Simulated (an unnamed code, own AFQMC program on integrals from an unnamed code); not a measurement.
# SiGeH3 (doublet): AFQMC on the coupled-cluster ladder at distance Si1–Ge2 = 1.855 Å, cc-pVDZ, part 2 of 2

unnamed code, Gaussian basis, and an in-house AFQMC program on its integrals; all values are calculated; cc-pVDZ, frozen cores. Earlier steps stand in the parts before.

## 8. CCSD(T) on UHF

Contents of in.yaml:

```yaml
crystal:
  periodic: [false, false, false]
  atoms:
    - {symbol: Si, position_ang: [0.000000, 0.011088, 1.298668]}
    - {symbol: Ge, position_ang: [0.000000, -0.025528, -0.555971]}
    - {symbol: H, position_ang: [0.000000, 1.178750, 2.227701]}
    - {symbol: H, position_ang: [0.000000, -1.216360, 2.146284]}
    - {symbol: H, position_ang: [0.000000, 1.568409, -0.492809]}
basis:
  gaussian: {orbitals: cc-pVDZ}
magnetization: {spin_polarized: true, initial_magnetization: 1}
correlation: {method: ccsd_t, electrons: outside_noble_gas, hamiltonian_folder: ham}
```

Launch:

```console
$ dft run in.yaml --threads 1 --pin off --events-out ev --progress --plain --max-ram 1382MiB
```

Standard output:

```text
Functional definition: HF
  name "HF"
  cite "Fock, Z. Phys. 61, 126 (1930) doi:10.1007/BF01340294"
  parent pbe
  exchange = exact_x
  correlation = 0
640 factors; integrals over basis functions are off by at most 1.3e-3 eV
mean field evaluation 1: about -64376.4558 eV, gradient 8.5e0 eV
mean field evaluation 2: about -64376.4769 eV, gradient 8.5e0 eV
mean field evaluation 4: about -64377.5679 eV, gradient 1.4e0 eV
mean field evaluation 8: about -64377.6282 eV, gradient 3.1e-1 eV
mean field evaluation 16: about -64377.6463 eV, gradient 4.8e-6 eV
mean field evaluation 32: about -64377.6463 eV, gradient 2.4e-3 eV
mean field evaluation 64: about -64377.6462 eV, gradient 4.9e-1 eV
mean field evaluation 96: about -64377.6366 eV, gradient 2.5e-1 eV
mean field evaluation 128: about -64377.6450 eV, gradient 8.6e-2 eV
mean field evaluation 160: about -64375.2220 eV, gradient 5.3e-3 eV
mean field evaluation 192: about -64373.2072 eV, gradient 2.8e0 eV
mean field evaluation 224: about -64374.3909 eV, gradient 5.3e-3 eV
mean field evaluation 256: about -64375.2208 eV, gradient 2.5e-1 eV
mean field evaluation 288: about -64373.7261 eV, gradient 7.1e0 eV
mean field evaluation 320: about -64375.2217 eV, gradient 4.1e-2 eV
mean field evaluation 352: about -64373.2395 eV, gradient 1.8e-3 eV
mean field evaluation 384: about -64377.6463 eV, gradient 4.8e-6 eV
mean field -64377.65021595 eV, -2365.8350086975 hartree, gradient 2.2e-6 eV, S^2 0.797527; 10 other end points of the search recorded, 0 dependent functions left out
determinant -64377.65021595 eV, -2365.8350086975 hartree, with singles and doubles -64383.20151461 eV, -2366.0390151605 hartree
determinant -64377.64720447 eV, -2365.8348980276 hartree, with singles and doubles -64383.20054967 eV, -2366.0389796996 hartree
determinant -64377.64632244 eV, -2365.8348656136 hartree, with singles and doubles -64383.26678406 eV, -2366.0414137685 hartree
determinant -64377.56744828 eV, -2365.8319670418 hartree, with singles and doubles -64383.24163537 eV, -2366.0404895712 hartree
determinant -64375.22204621 eV, -2365.7457751053 hartree, with singles and doubles -64381.05020844 eV, -2365.9599561169 hartree
determinant -64374.39088462 eV, -2365.7152304805 hartree, with singles and doubles -64379.66935148 eV, -2365.9092105597 hartree
determinant -64377.65021595 eV, -2365.8350086975 hartree, with singles and doubles -64383.20852501 eV, -2366.0392727879 hartree
determinant -64377.64720447 eV, -2365.8348980276 hartree, with singles and doubles -64383.20056798 eV, -2366.0389803726 hartree
determinant -64377.64632244 eV, -2365.8348656136 hartree, with singles and doubles -64383.26869051 eV, -2366.0414838294 hartree
determinant -64377.56744828 eV, -2365.8319670418 hartree, with singles and doubles -64383.25904254 eV, -2366.0411292728 hartree
19 core orbitals not correlated: weight in the atoms' cores, before any rotation towards them, 0.999 or more for the frozen orbitals, at most 0.001 for the correlated occupied ones
reference -64377.64632244 eV, -2365.8348656136 hartree; 6, 5 occupied and 35, 36 virtual orbitals, 640 factors
second order -4.57856348 eV of doubles, -0.00000000 eV of singles
cycle   1  -5.62236762 eV  change    4.5e-7 eV  update   3.2e-6
perturbative correction -0.19821980 eV, -0.0072844431 hartree
Total energy: -64383.46690985 eV, -2366.0487682558 hartree
```

It took 19 s on 1 thread of Arm Neoverse V2, shared host.

From the report: ⟨S²⟩ of the determinant 0.855 (pure doublet: 0.75); correlation -5.8206 eV; T1 0.031; largest double amplitude 0.11.

This run also writes the integrals to the folder ham.

## 9. Phaseless AFQMC, CISD trial on UHF

It reads the integrals that the CCSD(T) run on this determinant wrote.

Launch:

```console
$ afqmc ham --method phaseless --trial cisd --walkers 60 --populations 1 --least-time 40 --time-step 0.005 --steps-per-block 50 --equilibration-blocks 28 --max-blocks 300 --target-error 0.0004 --factor-cut 1e-05 --start spin_pure --seed 800 --release-times 0.24,0.51,0.99,1.62,2.4 --release-step 0.03 --release-every 4 --taylor-order 6
```

Standard output:

```text
orbitals 41  electrons 6 5  factors 337 of 640
reference energy -2365.83486561 Eh
CCSD correlation -0.20661794 Eh in 14 cycles, weight of the determinant in the CISD state 0.8518
energy of the start -2366.036915 Eh
 block  time / (1/Eh)  mean weight  energy / Eh
     1     0.250  0.9985  -2366.035585
     2     0.500  1.0004  -2366.037029
     3     0.750  0.9977  -2366.039490
     4     1.000  0.9994  -2366.043524
     5     1.250  1.0018  -2366.043920
     6     1.500  0.9996  -2366.044678
     7     1.750  0.9989  -2366.042639
     8     2.000  0.9975  -2366.045266
     9     2.250  1.0011  -2366.050023
    10     2.500  0.9995  -2366.053244
    17     4.250  1.0006  -2366.046827
    25     6.250  0.9994  -2366.049204
    33     8.250  1.0001  -2366.054012
    41    10.250  0.9989  -2366.053500
    49    12.250  1.0011  -2366.052785
    57    14.250  1.0000  -2366.053456
    65    16.250  0.9999  -2366.064158
    73    18.250  0.9991  -2366.047128
    81    20.250  1.0003  -2366.048106
    89    22.250  1.0008  -2366.046528
    97    24.250  0.9988  -2366.050480
   105    26.250  0.9993  -2366.050321
   113    28.250  0.9840  -2366.049018
   121    30.250  1.0011  -2366.047035
   129    32.250  1.0009  -2366.045452
   137    34.250  1.0013  -2366.045747
   145    36.250  1.0005  -2366.045939
   153    38.250  1.0007  -2366.048982
   161    40.250  1.0021  -2366.049842
   169    42.250  1.0019  -2366.061205
   177    44.250  1.0010  -2366.054180
   185    46.250  0.9978  -2366.056022
   193    48.250  0.9998  -2366.052484
   201    50.250  0.9990  -2366.046649
   209    52.250  1.0001  -2366.047108
   217    54.250  0.9996  -2366.044970
   225    56.250  0.9990  -2366.052955
   233    58.250  1.0014  -2366.052466
   241    60.250  1.0004  -2366.048492
   249    62.250  1.0003  -2366.045472
   257    64.250  0.9993  -2366.051064
   265    66.250  0.9992  -2366.048496
   273    68.250  0.9989  -2366.051422
   281    70.250  1.0001  -2366.044639
   289    72.250  0.9989  -2366.061299
   297    74.250  1.0000  -2366.049423
   305    76.250  1.0005  -2366.043931
   313    78.250  0.9997  -2366.044476
   321    80.250  1.0010  -2366.051178
blocks merged  error / Eh  count
     1  0.000233  300
     2  0.000292  150
     4  0.000359  75
     8  0.000401  37
    16  0.000518  18
    32  0.000536  9
released: time / (1/Eh)  energy / Eh  error  mean overlap
  0.24  -2366.050037  0.000485  1.0017
  0.51  -2366.050081  0.000425  0.9958
  0.99  -2366.050007  0.000491  1.0024
  1.62  -2366.050104  0.000459  1.0069
  2.40  -2366.050279  0.000522  0.9945
energy -2366.049820 +/- 0.000518 Eh
```

Energy -64383.4955 ± 0.0141 eV. The run doesn't count as converged. Caveats: constraint bias not in the error; error not settled.

## 10. Phaseless AFQMC, single-determinant trial on UHF

It reads the integrals that the CCSD(T) run on this determinant wrote.

Launch:

```console
$ afqmc ham --method phaseless --trial hf --walkers 120 --populations 1 --least-time 40 --time-step 0.005 --steps-per-block 20 --equilibration-blocks 112 --max-blocks 600 --target-error 0.0012000000000000001 --factor-cut 1e-05 --start spin_pure --seed 464 --taylor-order 6
```

Standard output:

```text
orbitals 41  electrons 6 5  factors 337 of 640
reference energy -2365.83486561 Eh
CCSD correlation -0.20661794 Eh in 14 cycles, weight of the determinant in the CISD state 0.8518
energy of the start -2365.836703 Eh
 block  time / (1/Eh)  mean weight  energy / Eh
     1     0.100  1.0005  -2365.871831
     2     0.200  1.0018  -2365.896445
     3     0.300  1.0023  -2365.918490
     4     0.400  1.0003  -2365.936643
     5     0.500  1.0012  -2365.951153
     6     0.600  1.0016  -2365.964296
     7     0.700  0.9993  -2365.970454
     8     0.800  0.9992  -2365.975253
     9     0.900  1.0000  -2365.996048
    10     1.000  0.9994  -2366.005167
    18     1.800  1.0010  -2366.040709
    35     3.500  1.0000  -2366.034197
    52     5.200  1.0005  -2366.056111
    69     6.900  1.0003  -2366.052589
    86     8.600  1.0002  -2366.060190
   103    10.300  1.0009  -2366.049629
   120    12.000  1.0004  -2366.055037
   137    13.700  0.9997  -2366.043899
   154    15.400  0.9997  -2366.032525
   171    17.100  0.9989  -2366.051689
   188    18.800  0.9995  -2366.044778
   205    20.500  1.0015  -2366.055662
   222    22.200  0.9996  -2366.046518
   239    23.900  0.9997  -2366.042445
   256    25.600  0.9992  -2366.037461
   273    27.300  1.0000  -2366.084188
   290    29.000  1.0008  -2366.063826
   307    30.700  1.0002  -2366.052689
   324    32.400  0.9999  -2366.030068
   341    34.100  1.0003  -2366.012783
   358    35.800  1.0005  -2366.045146
   375    37.500  0.9993  -2366.027263
   392    39.200  0.9991  -2366.038127
   409    40.900  0.9991  -2366.034674
   426    42.600  0.9999  -2366.038985
   443    44.300  1.0000  -2366.052641
   460    46.000  0.9995  -2366.055988
   477    47.700  0.9993  -2366.058142
   494    49.400  1.0004  -2366.046947
   511    51.100  1.0000  -2366.041957
   528    52.800  1.0030  -2366.080308
   545    54.500  1.0003  -2366.036064
   562    56.200  1.0020  -2366.048512
   579    57.900  0.9996  -2366.045400
   596    59.600  0.9993  -2366.058246
   613    61.300  1.0000  -2366.032569
   630    63.000  0.9998  -2366.061882
   647    64.700  1.0009  -2366.048389
   664    66.400  0.9998  -2366.046460
   681    68.100  0.9994  -2366.071096
   698    69.800  1.0023  -2366.057862
blocks merged  error / Eh  count
     1  0.000540  600
     2  0.000732  300
     4  0.000980  150
     8  0.001222  75
    16  0.001534  37
    32  0.001724  18
    64  0.001770  9
energy -2366.047821 +/- 0.001724 Eh
```

Energy -64383.4411 ± 0.0469 eV. Caveats: constraint bias not in the error.

## 11. Free-projection AFQMC, CISD trial on UHF

It reads the integrals that the CCSD(T) run on this determinant wrote.

Launch:

```console
$ afqmc ham --method free --trial cisd --walkers 60 --time-step 0.03 --max-blocks 80 --target-error 0.0004 --factor-cut 1e-05 --seed 7069 --times 0,0.21,0.42,0.81,1.2,1.8,2.4,3 --taylor-order 8
```

Standard output:

```text
orbitals 41  electrons 6 5  factors 337 of 640
reference energy -2365.83486561 Eh
CCSD correlation -0.20661794 Eh in 14 cycles, weight of the determinant in the CISD state 0.8518
repeat  energy at the last time / Eh  error
    10  -2366.048953  0.001075
    20  -2366.049498  0.000631
    30  -2366.049888  0.000550
    40  -2366.049946  0.000564
    50  -2366.050347  0.000504
    60  -2366.050553  0.000475
    70  -2366.050293  0.000472
    80  -2366.050528  0.000444
time / (1/Eh)  energy / Eh  error  mean overlap
  0.00  -2366.041554  0.000125  1.1745
  0.21  -2366.044651  0.000164  1.1719
  0.42  -2366.046411  0.000165  1.1751
  0.81  -2366.048266  0.000247  1.1669
  1.20  -2366.049435  0.000236  1.1678
  1.80  -2366.049707  0.000299  1.1791
  2.40  -2366.050231  0.000356  1.1671
  3.00  -2366.050528  0.000444  1.1728
energy -2366.050528 +/- 0.000444 Eh
```

Energy -64383.5148 ± 0.0121 eV. Caveats: remainder of the start not in the error; start is not spin pure.

## 12. AFQMC on the ladder

On the UHF determinant, counted from CCSD(T) (a yardstick, not exact):

| level | energy (eV) | from CCSD(T) (kJ/mol) | statistical error (kJ/mol) |
| --- | --- | --- | --- |
| HF | -64377.6463 | +561.6 |  |
| MP2 | -64382.2249 | +119.8 |  |
| CCSD | -64383.2687 | +19.1 |  |
| CCSD(T) | -64383.4669 | 0.0 |  |
| Phaseless AFQMC, single-determinant trial, step 0.005, 120 walkers | -64383.4411 | +2.5 | 4.5 |
| Free-projection AFQMC, CISD trial, step 0.03, 60 walkers | -64383.5148 | -4.6 | 1.2 |

The functionals' totals stand on their own zeros and serve differences with other points: PBE -64426.170 eV; r2SCAN -64437.907 eV; PBE0 -64428.473 eV; B3LYP -64440.797 eV; wB97M-V -64434.946 eV; B2PLYP -64423.781 eV.

## 13. Results

This closing draws on all 2 parts.

| quantity | value |
| --- | --- |
| Phaseless AFQMC, single-determinant trial on UHF from CCSD(T) | +2.5 ± 4.5 kJ/mol |
| Free-projection AFQMC, CISD trial on UHF from CCSD(T) | -4.6 ± 1.2 kJ/mol |

What this shows: Free projection has no constraint; at the last time it gives -4.6 ± 1.2 kJ/mol, and from a start that isn't spin pure other spins can mix in. Error bars are statistical and leave out the constraint, the time step and what remains of the start.
